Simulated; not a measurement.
# GeN2 (triplet): correlated methods under varied settings

Aim: run GeN2 (triplet) at one geometry under a spread of methods and options, and see what each costs and gives.

Program: an electronic-structure code, Gaussian basis. Level of theory: the settings change from run to run. These are calculated values, not measurements.

37 further runs of the same task are left out: 13 for a known fault of the program, 10 that didn't finish, 14 set aside as unsound or not needed.

### 1 What is computed

The geometry is a PBE0/def2-TZVP stationary point (not a proven minimum). No spin-orbit coupling is included. The filled d shell of Ge may be among the frozen orbitals whatever the setting's name suggests; the logs give the count.

3 atoms, charge 0, spin multiplicity 3.

Atoms are counted from 1 here; the program's logs count them from 0.

Bond lengths: Ge1–N2 1.961 Å, N2–N3 1.116 Å. Angles: Ge1–N2–N3 180.0°.

Coordinates:

```xyz
3
charge 0, multiplicity 3
Ge    0.0000    0.0000    1.6794
N     0.0000    0.0000   -0.2819
N     0.0000    0.0000   -1.3975
```

### 2 NEVPT4(SD)(6,4)/STO-3G

File in.yaml:

```yaml
crystal:
  periodic: [false, false, false]
  atoms:
    - {symbol: Ge, position_ang: [0.000000, 0.000000, 1.679400]}
    - {symbol: N, position_ang: [0.000000, 0.000000, -0.281900]}
    - {symbol: N, position_ang: [0.000000, 0.000000, -1.397500]}
basis:
  gaussian: {orbitals: STO-3G}
magnetization: {spin_polarized: false, initial_magnetization: 2}
hamiltonian: {pseudopotentials: {relativity: none}}
correlation: {method: fic_nevpt4_sd, electrons: outside_noble_gas, active_space: {window: {electrons: 6, orbitals: 4}}}
```

Launch:

```sh
> dft run in.yaml --threads 1 --pin off --events-out ev --progress --plain --max-ram 2393MiB
```

The log of the run:

```text
Functional definition: HF
  name "HF"
  cite "Fock, Z. Phys. 61, 126 (1930) doi:10.1007/BF01340294"
  parent pbe
  exchange = exact_x
  correlation = 0
309 factors; integrals over basis functions are off by at most 3.1e-5 eV
mean field evaluation 1: about -58752.2010 eV, gradient 1.4e1 eV
mean field evaluation 2: about -58752.2359 eV, gradient 1.4e1 eV
mean field evaluation 4: about -58753.0769 eV, gradient 2.2e0 eV
mean field evaluation 8: about -58753.1594 eV, gradient 6.4e-2 eV
mean field -58753.15946729 eV, -2159.1387861010 hartree, gradient 7.4e-7 eV, S^2 2.000000; 0 other end points of the search recorded, 0 dependent functions left out
reference -58753.15946729 eV, -2159.1387861010 hartree; 24, 22 occupied and 4, 6 virtual orbitals, 309 factors
state -58753.16568467 eV, -2159.1390145856 hartree
state -58753.16568467 eV, -2159.1390145856 hartree; corrected -58757.93158797 eV, -2159.3141583015 hartree
Total energy: -58757.93158797 eV, -2159.3141583015 hartree
```

Wall time 0.72 s (1 thread of Arm Neoverse V1, shared host).

From the report: 8 determinants; active occupations 2.00, 2.00, 1.00, 1.00.

### 3 CCSD(T) on UHF/cc-pVDZ

File in.yaml:

```yaml
crystal:
  periodic: [false, false, false]
  atoms:
    - {symbol: Ge, position_ang: [0.000000, 0.000000, 1.679400]}
    - {symbol: N, position_ang: [0.000000, 0.000000, -0.281900]}
    - {symbol: N, position_ang: [0.000000, 0.000000, -1.397500]}
basis:
  gaussian: {orbitals: cc-pVDZ, fitting: {mean_field: def2-universal-jkfit}}
magnetization: {spin_polarized: true, initial_magnetization: 2}
correlation: {method: ccsd_t, electrons: outside_noble_gas}
output: {forces: true}
```

Same command.

The log of the run, shortened:

```text
Functional definition: HF
  name "HF"
  cite "Fock, Z. Phys. 61, 126 (1930) doi:10.1007/BF01340294"
  parent pbe
[...]
420 factors; integrals over basis functions are off by at most 1.6e-2 eV
[...]
mean field -59435.81834358 eV, -2184.2260370819 hartree, gradient 1.2e-6 eV, S^2 2.192279; 3 other end points of the search recorded, 0 dependent functions left out
determinant -59435.81834358 eV, -2184.2260370819 hartree, with singles and doubles -59446.08485790 eV, -2184.6033245243 hartree
determinant -59433.16432470 eV, -2184.1285036870 hartree, with singles and doubles -59442.88955577 eV, -2184.4858993370 hartree
16 core orbitals not correlated: weight in the atoms' cores, before any rotation towards them, 0.995 or more for the frozen orbitals, at most 0.003 for the correlated occupied ones
reference -59435.81834358 eV, -2184.2260370819 hartree; 8, 6 occupied and 31, 33 virtual orbitals, 420 factors
second order -9.44213767 eV of doubles, -0.00000000 eV of singles
cycle   1  -10.26587631 eV  change    6.4e-4 eV  update   2.3e-3
[...]
cycle  10  -10.26742983 eV  change    2.3e-7 eV  update   4.1e-7
perturbative correction -0.42203514 eV, -0.0155095052 hartree
[...]
Total energy: -59446.50780854 eV, -2184.6188676737 hartree
Atom 0 at     0.000000     0.000000     1.679400 Å, force     0.000000    -0.000000     1.382149 eV/Å
Atom 1 at     0.000000     0.000000    -0.281900 Å, force     0.000000    -0.000000     1.059236 eV/Å
Atom 2 at     0.000000     0.000000    -1.397500 Å, force    -0.000000     0.000000    -2.441386 eV/Å
Dipole moment:    -0.000000     0.000000    -0.193992 e Å
```

Wall time 8 s (1 thread of Arm Neoverse V1, shared host).

From the report: ⟨S²⟩ of the determinant 2.192 (pure triplet: 2.00); correlation -10.6895 eV; T1 0.040; largest double amplitude 0.09.

### 4 CCSD(T) on ROHF/6-31G

File in.yaml:

```yaml
crystal:
  periodic: [false, false, false]
  atoms:
    - {symbol: Ge, position_ang: [0.000000, 0.000000, 1.679400]}
    - {symbol: N, position_ang: [0.000000, 0.000000, -0.281900]}
    - {symbol: N, position_ang: [0.000000, 0.000000, -1.397500]}
basis:
  gaussian: {orbitals: 6-31G, fitting: {mean_field: def2-universal-jkfit}}
magnetization: {spin_polarized: false, initial_magnetization: 2}
correlation: {method: ccsd_t, electrons: all, diis_vectors: 2}
accuracy: high
```

Launched as before.

The log of the run, shortened:

```text
Functional definition: HF
  name "HF"
  cite "Fock, Z. Phys. 61, 126 (1930) doi:10.1007/BF01340294"
  parent pbe
[...]
420 factors; integrals over basis functions are off by at most 2.6e-3 eV
[...]
mean field -59425.30370381 eV, -2183.8396311973 hartree, gradient 2.6e-8 eV, S^2 2.000000; 4 other end points of the search recorded, 0 dependent functions left out
[...]
determinant -59425.30370381 eV, -2183.8396311973 hartree, with singles and doubles -59437.90623035 eV, -2184.3027655056 hartree
determinant -59423.19249953 eV, -2183.7620458711 hartree, with singles and doubles -59434.92434419 eV, -2184.1931832104 hartree
determinant -59422.00417410 eV, -2183.7183757173 hartree, with singles and doubles -59434.51276714 eV, -2184.1780580327 hartree
reference -59425.30370381 eV, -2183.8396311973 hartree; 24, 22 occupied and 23, 25 virtual orbitals, 420 factors
second order -13.24174579 eV of doubles, -0.05194825 eV of singles
cycle   1  -12.60232325 eV  change    2.0e-4 eV  update   1.9e-3
[...]
cycle  20  -12.60151252 eV  change    1.3e-9 eV  update   2.5e-9
perturbative correction -0.35132345 eV, -0.0129108988 hartree
Total energy: -59438.25653978 eV, -2184.3156391396 hartree
```

It took 16 s on 1 thread of Arm Neoverse V1, shared host.

From the report: correlation -12.9528 eV; T1 0.014; largest double amplitude 0.09.

### 5 CASSCF(2,9)/6-31G

File in.yaml:

```yaml
crystal:
  periodic: [false, false, false]
  atoms:
    - {symbol: Ge, position_ang: [0.000000, 0.000000, 1.679400]}
    - {symbol: N, position_ang: [0.000000, 0.000000, -0.281900]}
    - {symbol: N, position_ang: [0.000000, 0.000000, -1.397500]}
basis:
  gaussian: {orbitals: 6-31G}
magnetization: {spin_polarized: false, initial_magnetization: 2}
correlation: {active_space: {window: {electrons: 2, orbitals: 9}}}
```

Launched as before.

The log of the run:

```text
Functional definition: HF
  name "HF"
  cite "Fock, Z. Phys. 61, 126 (1930) doi:10.1007/BF01340294"
  parent pbe
  exchange = exact_x
  correlation = 0
518 factors; integrals over basis functions are off by at most 5.1e-4 eV
mean field evaluation 1: about -59423.5991 eV, gradient 1.4e1 eV
mean field evaluation 2: about -59423.7346 eV, gradient 1.4e1 eV
mean field evaluation 4: about -59425.1344 eV, gradient 4.2e0 eV
mean field evaluation 8: about -59425.2958 eV, gradient 1.3e0 eV
mean field evaluation 16: about -59419.9731 eV, gradient 1.7e1 eV
mean field -59425.30758809 eV, -2183.8397739421 hartree, gradient 3.8e-6 eV, S^2 2.000000; 2 other end points of the search recorded, 0 dependent functions left out
reference -59425.30758809 eV, -2183.8397739421 hartree; 24, 22 occupied and 23, 25 virtual orbitals, 518 factors
state -59425.44715818 eV, -2183.8449030482 hartree
Total energy: -59425.44715818 eV, -2183.8449030482 hartree
```

It took 2.5 s on 1 thread of Arm Neoverse V1, shared host.

From the report: 81 determinants; active occupations 0.99, 0.99, 0.01, 0.01, 0.00, 0.00, 0.00, 0.00, 0.00.

### 6 BCCD/STO-3G

File in.yaml:

```yaml
crystal:
  periodic: [false, false, false]
  atoms:
    - {symbol: Ge, position_ang: [0.000000, 0.000000, 1.679400]}
    - {symbol: N, position_ang: [0.000000, 0.000000, -0.281900]}
    - {symbol: N, position_ang: [0.000000, 0.000000, -1.397500]}
basis:
  gaussian: {orbitals: STO-3G}
magnetization: {spin_polarized: true, initial_magnetization: 2}
hamiltonian: {xc: {name: B3LYP}}
correlation: {method: bccd, electrons: all}
scf: {lower_state_search: light}
output: {forces: true}
```

Launched as before.

The log of the run, shortened:

```text
Functional definition: B3LYP
  name "B3LYP"
  cite "Stephens, Devlin, Chabalowski & Frisch, J. Phys. Chem. 98, 11623 (1994) doi:10.1021/j100096a001"
  cite "Becke, Phys. Rev. A 38, 3098 (1988) doi:10.1103/PhysRevA.38.3098"
  cite "Lee, Yang & Parr, Phys. Rev. B 37, 785 (1988) doi:10.1103/PhysRevB.37.785"
  cite "Vosko, Wilk & Nusair, Can. J. Phys. 58, 1200 (1980) doi:10.1139/p80-159"
[...]
309 factors; integrals over basis functions are off by at most 3.1e-5 eV
[...]
mean field -58802.58492814 eV, -2160.9551382854 hartree, gradient 8.0e-6 eV, S^2 2.011929; 10 other end points of the search recorded, 0 dependent functions left out
reference -58752.14591894 eV, -2159.1015388861 hartree; 24, 22 occupied and 4, 6 virtual orbitals, 309 factors
second order -5.04989590 eV of doubles, -0.87599748 eV of singles
cycle   1  -5.61035785 eV  change    2.4e-1 eV  update   1.0e-1
[...]
cycle  18  -5.91801673 eV  change   -6.5e-8 eV  update   2.0e-7
WARN: the results are in doubt because among natural orbitals full CI differs from the method by -0.087 eV
[...]
Total energy: -58758.06393567 eV, -2159.3190219895 hartree
Atom 0 at     0.000000     0.000000     1.679400 Å, force    -0.000000    -0.000000    -1.360364 eV/Å
Atom 1 at     0.000000     0.000000    -0.281900 Å, force    -0.000000    -0.000000    15.205196 eV/Å
Atom 2 at     0.000000     0.000000    -1.397500 Å, force     0.000000     0.000000   -13.844831 eV/Å
Dipole moment:    -0.000000    -0.000000    -0.190538 e Å
In doubt: among natural orbitals full CI differs from the method by -0.087 eV
```

Run time: 13 s. Hardware: 1 thread of Arm Neoverse V1, shared host.

From the report: ⟨S²⟩ of the determinant 2.012 (pure triplet: 2.00); correlation -5.9180 eV; largest double amplitude 0.10. The program marks this result as in doubt; its last lines say why.

### 7 CCSD(T)/cc-pVDZ

File in.yaml:

```yaml
crystal:
  periodic: [false, false, false]
  atoms:
    - {symbol: Ge, position_ang: [0.000000, 0.000000, 1.679400]}
    - {symbol: N, position_ang: [0.000000, 0.000000, -0.281900]}
    - {symbol: N, position_ang: [0.000000, 0.000000, -1.397500]}
basis:
  gaussian: {orbitals: cc-pVDZ}
magnetization: {spin_polarized: false, initial_magnetization: 2}
hamiltonian: {xc: {name: PBE0}}
correlation: {method: ccsd_t, electrons: outside_noble_gas}
output: {forces: true}
```

Launched as before.

The log of the run, shortened:

```text
Functional definition: PBE0
  name "PBE0"
  cite "Adamo & Barone, J. Chem. Phys. 110, 6158 (1999) doi:10.1063/1.478522"
  cite "Perdew, Burke & Ernzerhof, Phys. Rev. Lett. 77, 3865 (1996) doi:10.1103/PhysRevLett.77.3865"
  parent pbe
[...]
605 factors; integrals over basis functions are off by at most 5.0e-4 eV
[...]
mean field -59485.55299677 eV, -2186.0537518755 hartree, gradient 8.8e-7 eV, S^2 2.000000; 2 other end points of the search recorded, 0 dependent functions left out
[...]
16 core orbitals not correlated: weight in the atoms' cores, before any rotation towards them, 0.997 or more for the frozen orbitals, at most 0.001 for the correlated occupied ones
reference -59434.89776834 eV, -2184.1922065657 hartree; 8, 6 occupied and 31, 33 virtual orbitals, 605 factors
second order -10.74972734 eV of doubles, -0.41476086 eV of singles
cycle   1  -10.37102518 eV  change    7.8e-1 eV  update   1.1e-1
[...]
cycle  14  -10.98155216 eV  change    6.8e-9 eV  update   6.7e-7
perturbative correction -0.48532560 eV, -0.0178353869 hartree
[...]
Total energy: -59446.36464610 eV, -2184.6136065509 hartree
Atom 0 at     0.000000     0.000000     1.679400 Å, force    -0.000000     0.000000     1.397796 eV/Å
Atom 1 at     0.000000     0.000000    -0.281900 Å, force     0.000000     0.000000     1.271512 eV/Å
Atom 2 at     0.000000     0.000000    -1.397500 Å, force    -0.000000    -0.000000    -2.669307 eV/Å
Dipole moment:     0.000000    -0.000000    -0.194085 e Å
```

Run time: 12 s. Hardware: 1 thread of Arm Neoverse V1, shared host.

From the report: correlation -11.4669 eV; T1 0.028; largest double amplitude 0.09. The orbitals are Kohn-Sham ones, so correlation energy and T1 don't compare with those on Hartree-Fock orbitals.

### 8 BCCD on ROHF/cc-pVDZ

in.yaml: that of step 7 with these lines changed.

```diff
@@ -9,4 +9,2 @@
 magnetization: {spin_polarized: false, initial_magnetization: 2}
-hamiltonian: {xc: {name: PBE0}}
-correlation: {method: ccsd_t, electrons: outside_noble_gas}
-output: {forces: true}
+correlation: {method: bccd, electrons: outside_noble_gas}
```

Launched as before.

The log of the run, shortened:

```text
Functional definition: HF
  name "HF"
  cite "Fock, Z. Phys. 61, 126 (1930) doi:10.1007/BF01340294"
  parent pbe
[...]
605 factors; integrals over basis functions are off by at most 5.0e-4 eV
[...]
mean field -59435.50360083 eV, -2184.2144704991 hartree, gradient 7.8e-6 eV, S^2 2.000000; 3 other end points of the search recorded, 0 dependent functions left out
[...]
determinant -59435.50360083 eV, -2184.2144704991 hartree, with singles and doubles -59446.06683495 eV, -2184.6026621931 hartree
determinant -59432.90612449 eV, -2184.1190150045 hartree, with singles and doubles -59442.87901102 eV, -2184.4855118244 hartree
16 core orbitals not correlated: weight in the atoms' cores, before any rotation towards them, 0.995 or more for the frozen orbitals, at most 0.003 for the correlated occupied ones
reference -59435.50360083 eV, -2184.2144704991 hartree; 8, 6 occupied and 31, 33 virtual orbitals, 605 factors
second order -10.17641114 eV of doubles, -0.06998441 eV of singles
cycle   1  -10.53803717 eV  change    2.5e-2 eV  update   1.2e-2
[...]
cycle  10  -10.53939118 eV  change    8.4e-6 eV  update   1.0e-5
Total energy: -59446.04299201 eV, -2184.6017859812 hartree
```

Run time: 5 s. Hardware: 1 thread of Arm Neoverse V1, shared host.

From the report: correlation -10.5394 eV; largest double amplitude 0.08.

### 9 HF/6-31G

in.yaml: that of step 8 with these lines changed.

```diff
@@ -7,4 +7,5 @@
 basis:
-  gaussian: {orbitals: cc-pVDZ}
+  gaussian: {orbitals: 6-31G}
 magnetization: {spin_polarized: false, initial_magnetization: 2}
-correlation: {method: bccd, electrons: outside_noble_gas}
+hamiltonian: {xc: hf}
+output: {forces: true, orbitals: {seedname: orbitals}}
```

Launched as before.

The log of the run, shortened:

```text
Functional definition: HF
  name "HF"
  cite "Fock, Z. Phys. 61, 126 (1930) doi:10.1007/BF01340294"
  parent pbe
[...]
518 factors; integrals over basis functions are off by at most 5.1e-4 eV
[...]
mean field -59425.30758809 eV, -2183.8397739421 hartree, gradient 2.0e-5 eV, S^2 2.000000; 1 other end points of the search recorded, 0 dependent functions left out
[...]
reference -59425.30758809 eV, -2183.8397739421 hartree; 24, 22 occupied and 23, 25 virtual orbitals, 518 factors
Total energy: -59425.30758809 eV, -2183.8397739421 hartree
Atom 0 at     0.000000     0.000000     1.679400 Å, force    -0.000000    -0.000000     1.956538 eV/Å
Atom 1 at     0.000000     0.000000    -0.281900 Å, force     0.000000     0.000000    -4.779388 eV/Å
Atom 2 at     0.000000     0.000000    -1.397500 Å, force    -0.000000    -0.000000     2.822850 eV/Å
Dipole moment:     0.000000     0.000000    -0.344513 e Å
```

Wall time 1.1 s (1 thread of Arm Neoverse V1, shared host).

### 10 BCCD on UHF/6-31G*

File in.yaml:

```yaml
crystal:
  periodic: [false, false, false]
  atoms:
    - {symbol: Ge, position_ang: [0.000000, 0.000000, 1.679400]}
    - {symbol: N, position_ang: [0.000000, 0.000000, -0.281900]}
    - {symbol: N, position_ang: [0.000000, 0.000000, -1.397500]}
basis:
  gaussian: {orbitals: "6-31G*"}
magnetization: {spin_polarized: true, initial_magnetization: 2}
correlation: {method: bccd, electrons: outside_noble_gas, diis_vectors: 2}
output: {forces: true}
```

Same command.

The log of the run, shortened:

```text
Functional definition: HF
  name "HF"
  cite "Fock, Z. Phys. 61, 126 (1930) doi:10.1007/BF01340294"
  parent pbe
[...]
584 factors; integrals over basis functions are off by at most 7.8e-4 eV
[...]
mean field -59428.55322156 eV, -2183.9590487723 hartree, gradient 9.1e-7 eV, S^2 2.192923; 3 other end points of the search recorded, 0 dependent functions left out
determinant -59428.55322156 eV, -2183.9590487723 hartree, with singles and doubles -59438.90652422 eV, -2184.3395256273 hartree
determinant -59425.93594087 eV, -2183.8628654808 hartree, with singles and doubles -59435.75037287 eV, -2184.2235392043 hartree
16 core orbitals not correlated: weight in the atoms' cores, before any rotation towards them, 0.994 or more for the frozen orbitals, at most 0.004 for the correlated occupied ones
reference -59428.55322156 eV, -2183.9590487723 hartree; 8, 6 occupied and 41, 43 virtual orbitals, 584 factors
second order -9.54536912 eV of doubles, -0.00000000 eV of singles
cycle   1  -10.29623174 eV  change    5.7e-2 eV  update   2.1e-2
[...]
cycle  21  -10.31458662 eV  change    2.0e-7 eV  update   9.5e-7
[...]
Total energy: -59438.86780818 eV, -2184.3381028391 hartree
Atom 0 at     0.000000     0.000000     1.679400 Å, force     0.000000     0.000000     1.379188 eV/Å
Atom 1 at     0.000000     0.000000    -0.281900 Å, force    -0.000000     0.000000     0.160689 eV/Å
Atom 2 at     0.000000     0.000000    -1.397500 Å, force    -0.000000    -0.000000    -1.539877 eV/Å
Dipole moment:     0.000000     0.000000    -0.212230 e Å
```

Run time: 17 s. Hardware: 1 thread of Arm Neoverse V1, shared host; peak memory 0.29 GiB.

From the report: ⟨S²⟩ of the determinant 2.193 (pure triplet: 2.00); correlation -10.3146 eV; largest double amplitude 0.08.

### 11 All runs side by side

 † marks a result that the program doubts.

| level | correlated | functions | energy (eV) | time |
| --- | --- | --- | --- | --- |
| NEVPT4(SD)(6,4)/STO-3G | outside noble gas | 28 | -58757.9316 | 0.72 s |
| CCSD(T) on UHF/cc-pVDZ | outside noble gas | 55 | -59446.5078 | 8 s |
| CCSD(T) on ROHF/6-31G | all | 47 | -59438.2565 | 16 s |
| CASSCF(2,9)/6-31G |  | 47 | -59425.4472 | 2.5 s |
| BCCD/STO-3G (on B3LYP orbitals) † | all | 28 | -58758.0639 | 13 s |
| CCSD(T)/cc-pVDZ (on PBE0 orbitals) | outside noble gas | 55 | -59446.3646 | 12 s |
| BCCD on ROHF/cc-pVDZ | outside noble gas | 55 | -59446.0430 | 5 s |
| HF/6-31G |  | 47 | -59425.3076 | 1.1 s |
| BCCD on UHF/6-31G* | outside noble gas | 65 | -59438.8678 | 17 s |

### 12 Outcome

| quantity | value |
| --- | --- |
| runs | 9 |
| quickest | NEVPT4(SD)(6,4)/STO-3G, 0.72 s |
| slowest | BCCD on UHF/6-31G*, 17 s |

In words: Total energies in different bases, with other cores or another treatment of relativity can't be set against each other. BCCD on UHF/6-31G* took 23 times as long as NEVPT4(SD)(6,4)/STO-3G; the jobs differ in more than the method.
